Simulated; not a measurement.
# SeBr (doublet): PBE, BLYP, r2SCAN, B97M-V, PBE0, B3LYP, wB97M-V, B2PLYP over vertical spin and charge gaps, def2-QZVPP, part 2 of 3

Gaussian basis; def2-QZVPP, all electrons in the functionals, frozen cores in the correlation of double hybrids and RPA.

**14. B97M-V, charge 0, doublet**

The input, in.yaml:

```yaml
crystal:
  periodic: [false, false, false]
  atoms:
    - {symbol: Se, position_ang: [0.000000, 0.000000, 0.000000]}
    - {symbol: Br, position_ang: [0.000000, 0.000000, 2.265400]}
basis:
  gaussian: {orbitals: "def2-QZVPP.json"}
magnetization: {spin_polarized: true, initial_magnetization: 1}
hamiltonian: {xc: {name: B97M-V}}
```

On the command line:

```sh
$ dft run in.yaml --threads 1 --pin off --events-out ev --progress --plain --max-ram 2393MiB
```

The program printed, cut to the lines that bear on the results:

```text
Functional definition: B97M-V
  name "B97M-V"
  cite "Mardirossian & Head-Gordon, J. Chem. Phys. 142, 074111 (2015) doi:10.1063/1.4907719"
  cite "Becke, J. Chem. Phys. 107, 8554 (1997) doi:10.1063/1.475007"
  cite "Vydrov & Van Voorhis, J. Chem. Phys. 133, 244103 (2010) doi:10.1063/1.3521275"
  # Of w^i u^j: cxij and so on, Table III.
[...]
  gx(w, u) = cx00 + cx01*u + cx02*u^2 + (cx10 + cx11*u)*w
[...]
  gos(w, u) = cos00 + cos01*u + cos03*u^3 + cos10*w + cos32*w^3*u^2
[...]
      + integral(e_c_pw_mod_opposite_spin*gos(b97_w_opposite, b97_u_opposite)) + vv10(b, c)
969 factors; their error is unknown
[...]
mean field -135373.63162909 eV, -4974.8892028259 hartree, gradient 4.0e-5 eV, S^2 0.754831; 1 other end points of the search recorded, 0 dependent functions left out
reference -135373.63166959 eV, -4974.8892043144 hartree; 35, 34 occupied and 143, 144 virtual orbitals, 969 factors
Total energy: -135373.63166959 eV, -4974.8892043144 hartree
```

Wall time 22 s (1 thread of Arm Neoverse V2, shared host); peak memory 0.42 GiB.

From the report: ⟨S²⟩ of the determinant 0.755 (pure doublet: 0.75).

**15. B97M-V, charge 0, quartet**

Changes to in.yaml since step 14:

```diff
@@ -7,3 +7,3 @@
   gaussian: {orbitals: "def2-QZVPP.json"}
-magnetization: {spin_polarized: true, initial_magnetization: 1}
+magnetization: {spin_polarized: true, initial_magnetization: 3}
 hamiltonian: {xc: {name: B97M-V}}
```

The command is unchanged.

The program printed, cut to the lines that bear on the results:

```text
Functional definition: B97M-V
  name "B97M-V"
  cite "Mardirossian & Head-Gordon, J. Chem. Phys. 142, 074111 (2015) doi:10.1063/1.4907719"
  cite "Becke, J. Chem. Phys. 107, 8554 (1997) doi:10.1063/1.475007"
  cite "Vydrov & Van Voorhis, J. Chem. Phys. 133, 244103 (2010) doi:10.1063/1.3521275"
  # Of w^i u^j: cxij and so on, Table III.
[...]
  gx(w, u) = cx00 + cx01*u + cx02*u^2 + (cx10 + cx11*u)*w
[...]
  gos(w, u) = cos00 + cos01*u + cos03*u^3 + cos10*w + cos32*w^3*u^2
[...]
      + integral(e_c_pw_mod_opposite_spin*gos(b97_w_opposite, b97_u_opposite)) + vv10(b, c)
969 factors; their error is unknown
[...]
mean field -135371.55841913 eV, -4974.8130137652 hartree, gradient 6.7e-5 eV, S^2 3.756149; 0 other end points of the search recorded, 0 dependent functions left out
reference -135371.55846016 eV, -4974.8130152728 hartree; 36, 33 occupied and 142, 145 virtual orbitals, 969 factors
Total energy: -135371.55846016 eV, -4974.8130152728 hartree
```

Run time: 15 s. Hardware: 1 thread of Arm Neoverse V2, shared host; peak memory 0.31 GiB.

From the report: ⟨S²⟩ of the determinant 3.756 (pure quartet: 3.75).

From charge 0, doublet: +47.8 kcal/mol.

**16. B97M-V, charge 1, singlet**

Changes to in.yaml since step 15:

```diff
@@ -7,3 +7,4 @@
   gaussian: {orbitals: "def2-QZVPP.json"}
-magnetization: {spin_polarized: true, initial_magnetization: 3}
+total_charge: 1
+magnetization: {spin_polarized: true, initial_magnetization: 0}
 hamiltonian: {xc: {name: B97M-V}}
```

Launched as before.

The program printed, cut to the lines that bear on the results:

```text
Functional definition: B97M-V
  name "B97M-V"
  cite "Mardirossian & Head-Gordon, J. Chem. Phys. 142, 074111 (2015) doi:10.1063/1.4907719"
  cite "Becke, J. Chem. Phys. 107, 8554 (1997) doi:10.1063/1.475007"
  cite "Vydrov & Van Voorhis, J. Chem. Phys. 133, 244103 (2010) doi:10.1063/1.3521275"
  # Of w^i u^j: cxij and so on, Table III.
[...]
  gx(w, u) = cx00 + cx01*u + cx02*u^2 + (cx10 + cx11*u)*w
[...]
  gos(w, u) = cos00 + cos01*u + cos03*u^3 + cos10*w + cos32*w^3*u^2
[...]
      + integral(e_c_pw_mod_opposite_spin*gos(b97_w_opposite, b97_u_opposite)) + vv10(b, c)
969 factors; their error is unknown
[...]
mean field -135364.33571498 eV, -4974.5475842834 hartree, gradient 8.3e-5 eV, S^2 1.009422; 8 other end points of the search recorded, 0 dependent functions left out
reference -135364.33576125 eV, -4974.5475859838 hartree; 34, 34 occupied and 144, 144 virtual orbitals, 969 factors
Total energy: -135364.33576125 eV, -4974.5475859838 hartree
```

Wall time 99 s (1 thread of Arm Neoverse V2, shared host); peak memory 0.51 GiB.

From the report: ⟨S²⟩ of the determinant 1.009 (pure singlet: 0.00). The determinant is far from a pure spin state, so its energy mixes those of several spin states (harmless only where they are near-degenerate, as at dissociation).

From charge 0, doublet: +214.4 kcal/mol.

**17. B97M-V, charge 1, triplet**

Changes to in.yaml since step 16:

```diff
@@ -8,3 +8,3 @@
 total_charge: 1
-magnetization: {spin_polarized: true, initial_magnetization: 0}
+magnetization: {spin_polarized: true, initial_magnetization: 2}
 hamiltonian: {xc: {name: B97M-V}}
```

Launched as before.

The program printed, cut to the lines that bear on the results:

```text
Functional definition: B97M-V
  name "B97M-V"
  cite "Mardirossian & Head-Gordon, J. Chem. Phys. 142, 074111 (2015) doi:10.1063/1.4907719"
  cite "Becke, J. Chem. Phys. 107, 8554 (1997) doi:10.1063/1.475007"
  cite "Vydrov & Van Voorhis, J. Chem. Phys. 133, 244103 (2010) doi:10.1063/1.3521275"
  # Of w^i u^j: cxij and so on, Table III.
[...]
  gx(w, u) = cx00 + cx01*u + cx02*u^2 + (cx10 + cx11*u)*w
[...]
  gos(w, u) = cos00 + cos01*u + cos03*u^3 + cos10*w + cos32*w^3*u^2
[...]
      + integral(e_c_pw_mod_opposite_spin*gos(b97_w_opposite, b97_u_opposite)) + vv10(b, c)
969 factors; their error is unknown
[...]
mean field -135364.61659810 eV, -4974.5579065476 hartree, gradient 2.2e-5 eV, S^2 2.007241; 0 other end points of the search recorded, 0 dependent functions left out
reference -135364.61664492 eV, -4974.5579082682 hartree; 35, 33 occupied and 143, 145 virtual orbitals, 969 factors
Total energy: -135364.61664492 eV, -4974.5579082682 hartree
```

Run time: 16 s. Hardware: 1 thread of Arm Neoverse V2, shared host; peak memory 0.31 GiB.

From the report: ⟨S²⟩ of the determinant 2.007 (pure triplet: 2.00).

From charge 0, doublet: +207.9 kcal/mol.

**18. PBE0, charge 0, doublet**

The input, in.yaml:

```yaml
crystal:
  periodic: [false, false, false]
  atoms:
    - {symbol: Se, position_ang: [0.000000, 0.000000, 0.000000]}
    - {symbol: Br, position_ang: [0.000000, 0.000000, 2.265400]}
basis:
  gaussian: {orbitals: "def2-QZVPP.json"}
magnetization: {spin_polarized: true, initial_magnetization: 1}
hamiltonian: {xc: {name: PBE0}}
output: {orbitals: {seedname: orbitals}}
```

The command is unchanged.

The program printed, cut to the lines that bear on the results:

```text
Functional definition: PBE0
  name "PBE0"
  cite "Adamo & Barone, J. Chem. Phys. 110, 6158 (1999) doi:10.1063/1.478522"
  cite "Perdew, Burke & Ernzerhof, Phys. Rev. Lett. 77, 3865 (1996) doi:10.1103/PhysRevLett.77.3865"
  parent pbe
[...]
1109 factors; their error is unknown
[...]
mean field -135382.50353263 eV, -4975.2152392673 hartree, gradient 3.2e-5 eV, S^2 0.754312; 0 other end points of the search recorded, 0 dependent functions left out
reference -135382.50355336 eV, -4975.2152400292 hartree; 35, 34 occupied and 143, 144 virtual orbitals, 1109 factors
Total energy: -135382.50355336 eV, -4975.2152400292 hartree
```

Wall time 8.5 s (1 thread of Arm Neoverse V2, shared host); peak memory 0.51 GiB.

From the report: ⟨S²⟩ of the determinant 0.754 (pure doublet: 0.75).

**19. PBE0, charge 0, quartet**

Changes to in.yaml since step 18:

```diff
@@ -7,3 +7,3 @@
   gaussian: {orbitals: "def2-QZVPP.json"}
-magnetization: {spin_polarized: true, initial_magnetization: 1}
+magnetization: {spin_polarized: true, initial_magnetization: 3}
 hamiltonian: {xc: {name: PBE0}}
```

Launched as before.

The program printed, cut to the lines that bear on the results:

```text
Functional definition: PBE0
  name "PBE0"
  cite "Adamo & Barone, J. Chem. Phys. 110, 6158 (1999) doi:10.1063/1.478522"
  cite "Perdew, Burke & Ernzerhof, Phys. Rev. Lett. 77, 3865 (1996) doi:10.1103/PhysRevLett.77.3865"
  parent pbe
[...]
1109 factors; their error is unknown
[...]
mean field -135380.47221524 eV, -4975.1405897302 hartree, gradient 3.2e-5 eV, S^2 3.755914; 0 other end points of the search recorded, 0 dependent functions left out
reference -135380.47223696 eV, -4975.1405905283 hartree; 36, 33 occupied and 142, 145 virtual orbitals, 1109 factors
Total energy: -135380.47223696 eV, -4975.1405905283 hartree
```

It took 7.5 s on 1 thread of Arm Neoverse V2, shared host; peak memory 0.51 GiB.

From the report: ⟨S²⟩ of the determinant 3.756 (pure quartet: 3.75).

From charge 0, doublet: +46.8 kcal/mol.

**20. PBE0, charge 1, singlet**

Changes to in.yaml since step 19:

```diff
@@ -7,3 +7,4 @@
   gaussian: {orbitals: "def2-QZVPP.json"}
-magnetization: {spin_polarized: true, initial_magnetization: 3}
+total_charge: 1
+magnetization: {spin_polarized: true, initial_magnetization: 0}
 hamiltonian: {xc: {name: PBE0}}
```

Launched as before.

The program printed, cut to the lines that bear on the results:

```text
Functional definition: PBE0
  name "PBE0"
  cite "Adamo & Barone, J. Chem. Phys. 110, 6158 (1999) doi:10.1063/1.478522"
  cite "Perdew, Burke & Ernzerhof, Phys. Rev. Lett. 77, 3865 (1996) doi:10.1103/PhysRevLett.77.3865"
  parent pbe
[...]
1109 factors; their error is unknown
[...]
mean field -135373.13784237 eV, -4974.8710564985 hartree, gradient 1.8e-5 eV, S^2 1.008637; 5 other end points of the search recorded, 0 dependent functions left out
reference -135373.13786652 eV, -4974.8710573860 hartree; 34, 34 occupied and 144, 144 virtual orbitals, 1109 factors
Total energy: -135373.13786652 eV, -4974.8710573860 hartree
```

Run time: 49 s. Hardware: 1 thread of Arm Neoverse V2, shared host; peak memory 0.7 GiB.

From the report: ⟨S²⟩ of the determinant 1.009 (pure singlet: 0.00). The determinant is far from a pure spin state, so its energy mixes those of several spin states (harmless only where they are near-degenerate, as at dissociation).

From charge 0, doublet: +216.0 kcal/mol.

**21. PBE0, charge 1, triplet**

Changes to in.yaml since step 20:

```diff
@@ -8,3 +8,3 @@
 total_charge: 1
-magnetization: {spin_polarized: true, initial_magnetization: 0}
+magnetization: {spin_polarized: true, initial_magnetization: 2}
 hamiltonian: {xc: {name: PBE0}}
```

Launched as before.

The program printed, cut to the lines that bear on the results:

```text
Functional definition: PBE0
  name "PBE0"
  cite "Adamo & Barone, J. Chem. Phys. 110, 6158 (1999) doi:10.1063/1.478522"
  cite "Perdew, Burke & Ernzerhof, Phys. Rev. Lett. 77, 3865 (1996) doi:10.1103/PhysRevLett.77.3865"
  parent pbe
[...]
1109 factors; their error is unknown
[...]
mean field -135373.43405306 eV, -4974.8819420408 hartree, gradient 8.2e-6 eV, S^2 2.007363; 0 other end points of the search recorded, 0 dependent functions left out
reference -135373.43407755 eV, -4974.8819429407 hartree; 35, 33 occupied and 143, 145 virtual orbitals, 1109 factors
Total energy: -135373.43407755 eV, -4974.8819429407 hartree
```

Wall time 8.5 s (1 thread of Arm Neoverse V2, shared host); peak memory 0.5 GiB.

From the report: ⟨S²⟩ of the determinant 2.007 (pure triplet: 2.00).

From charge 0, doublet: +209.1 kcal/mol.

**22. B3LYP, charge 0, doublet**

The input, in.yaml:

```yaml
crystal:
  periodic: [false, false, false]
  atoms:
    - {symbol: Se, position_ang: [0.000000, 0.000000, 0.000000]}
    - {symbol: Br, position_ang: [0.000000, 0.000000, 2.265400]}
basis:
  gaussian: {orbitals: "def2-QZVPP.json"}
magnetization: {spin_polarized: true, initial_magnetization: 1}
hamiltonian: {xc: {name: B3LYP}}
```

Same command.

The program printed, cut to the lines that bear on the results:

```text
Functional definition: B3LYP
  name "B3LYP"
  cite "Stephens, Devlin, Chabalowski & Frisch, J. Phys. Chem. 98, 11623 (1994) doi:10.1021/j100096a001"
  cite "Becke, Phys. Rev. A 38, 3098 (1988) doi:10.1103/PhysRevA.38.3098"
  cite "Lee, Yang & Parr, Phys. Rev. B 37, 785 (1988) doi:10.1103/PhysRevB.37.785"
  cite "Vosko, Wilk & Nusair, Can. J. Phys. 58, 1200 (1980) doi:10.1139/p80-159"
[...]
1097 factors; their error is unknown
[...]
mean field -135400.14198302 eV, -4975.8634403634 hartree, gradient 5.9e-5 eV, S^2 0.753071; 1 other end points of the search recorded, 0 dependent functions left out
reference -135400.14216398 eV, -4975.8634470136 hartree; 35, 34 occupied and 143, 144 virtual orbitals, 1097 factors
Total energy: -135400.14216398 eV, -4975.8634470136 hartree
```

Wall time 13 s (1 thread of Arm Neoverse V2, shared host); peak memory 0.5 GiB.

From the report: ⟨S²⟩ of the determinant 0.753 (pure doublet: 0.75).

**23. B3LYP, charge 0, quartet**

Changes to in.yaml since step 22:

```diff
@@ -7,3 +7,3 @@
   gaussian: {orbitals: "def2-QZVPP.json"}
-magnetization: {spin_polarized: true, initial_magnetization: 1}
+magnetization: {spin_polarized: true, initial_magnetization: 3}
 hamiltonian: {xc: {name: B3LYP}}
```

Launched as before.

The program printed, cut to the lines that bear on the results:

```text
Functional definition: B3LYP
  name "B3LYP"
  cite "Stephens, Devlin, Chabalowski & Frisch, J. Phys. Chem. 98, 11623 (1994) doi:10.1021/j100096a001"
  cite "Becke, Phys. Rev. A 38, 3098 (1988) doi:10.1103/PhysRevA.38.3098"
  cite "Lee, Yang & Parr, Phys. Rev. B 37, 785 (1988) doi:10.1103/PhysRevB.37.785"
  cite "Vosko, Wilk & Nusair, Can. J. Phys. 58, 1200 (1980) doi:10.1139/p80-159"
[...]
1097 factors; their error is unknown
[...]
mean field -135398.04858530 eV, -4975.7865094160 hartree, gradient 3.1e-5 eV, S^2 3.754735; 0 other end points of the search recorded, 0 dependent functions left out
reference -135398.04876594 eV, -4975.7865160547 hartree; 36, 33 occupied and 142, 145 virtual orbitals, 1097 factors
Total energy: -135398.04876594 eV, -4975.7865160547 hartree
```

Run time: 7.5 s. Hardware: 1 thread of Arm Neoverse V2, shared host; peak memory 0.5 GiB.

From the report: ⟨S²⟩ of the determinant 3.755 (pure quartet: 3.75).

From charge 0, doublet: +48.3 kcal/mol.

**24. B3LYP, charge 1, singlet**

Changes to in.yaml since step 23:

```diff
@@ -7,3 +7,4 @@
   gaussian: {orbitals: "def2-QZVPP.json"}
-magnetization: {spin_polarized: true, initial_magnetization: 3}
+total_charge: 1
+magnetization: {spin_polarized: true, initial_magnetization: 0}
 hamiltonian: {xc: {name: B3LYP}}
```

Launched as before.

The program printed, cut to the lines that bear on the results:

```text
Functional definition: B3LYP
  name "B3LYP"
  cite "Stephens, Devlin, Chabalowski & Frisch, J. Phys. Chem. 98, 11623 (1994) doi:10.1021/j100096a001"
  cite "Becke, Phys. Rev. A 38, 3098 (1988) doi:10.1103/PhysRevA.38.3098"
  cite "Lee, Yang & Parr, Phys. Rev. B 37, 785 (1988) doi:10.1103/PhysRevB.37.785"
  cite "Vosko, Wilk & Nusair, Can. J. Phys. 58, 1200 (1980) doi:10.1139/p80-159"
[...]
1097 factors; their error is unknown
[...]
mean field -135390.79875337 eV, -4975.5200830069 hartree, gradient 7.4e-5 eV, S^2 1.006116; 5 other end points of the search recorded, 0 dependent functions left out
reference -135390.79894475 eV, -4975.5200900398 hartree; 34, 34 occupied and 144, 144 virtual orbitals, 1097 factors
Total energy: -135390.79894475 eV, -4975.5200900398 hartree
```

Run time: 37 s. Hardware: 1 thread of Arm Neoverse V2, shared host; peak memory 0.56 GiB.

From the report: ⟨S²⟩ of the determinant 1.006 (pure singlet: 0.00). The determinant is far from a pure spin state, so its energy mixes those of several spin states (harmless only where they are near-degenerate, as at dissociation).

From charge 0, doublet: +215.5 kcal/mol.

**25. B3LYP, charge 1, triplet**

Changes to in.yaml since step 24:

```diff
@@ -8,3 +8,3 @@
 total_charge: 1
-magnetization: {spin_polarized: true, initial_magnetization: 0}
+magnetization: {spin_polarized: true, initial_magnetization: 2}
 hamiltonian: {xc: {name: B3LYP}}
```

Launched as before.

The program printed, cut to the lines that bear on the results:

```text
Functional definition: B3LYP
  name "B3LYP"
  cite "Stephens, Devlin, Chabalowski & Frisch, J. Phys. Chem. 98, 11623 (1994) doi:10.1021/j100096a001"
  cite "Becke, Phys. Rev. A 38, 3098 (1988) doi:10.1103/PhysRevA.38.3098"
  cite "Lee, Yang & Parr, Phys. Rev. B 37, 785 (1988) doi:10.1103/PhysRevB.37.785"
  cite "Vosko, Wilk & Nusair, Can. J. Phys. 58, 1200 (1980) doi:10.1139/p80-159"
[...]
1097 factors; their error is unknown
[...]
mean field -135391.04883094 eV, -4975.5292731881 hartree, gradient 4.0e-5 eV, S^2 2.005372; 0 other end points of the search recorded, 0 dependent functions left out
reference -135391.04902227 eV, -4975.5292802193 hartree; 35, 33 occupied and 143, 145 virtual orbitals, 1097 factors
Total energy: -135391.04902227 eV, -4975.5292802193 hartree
```

Run time: 8 s. Hardware: 1 thread of Arm Neoverse V2, shared host; peak memory 0.5 GiB.

From the report: ⟨S²⟩ of the determinant 2.005 (pure triplet: 2.00).

From charge 0, doublet: +209.7 kcal/mol.

[end of part 2 of 3]
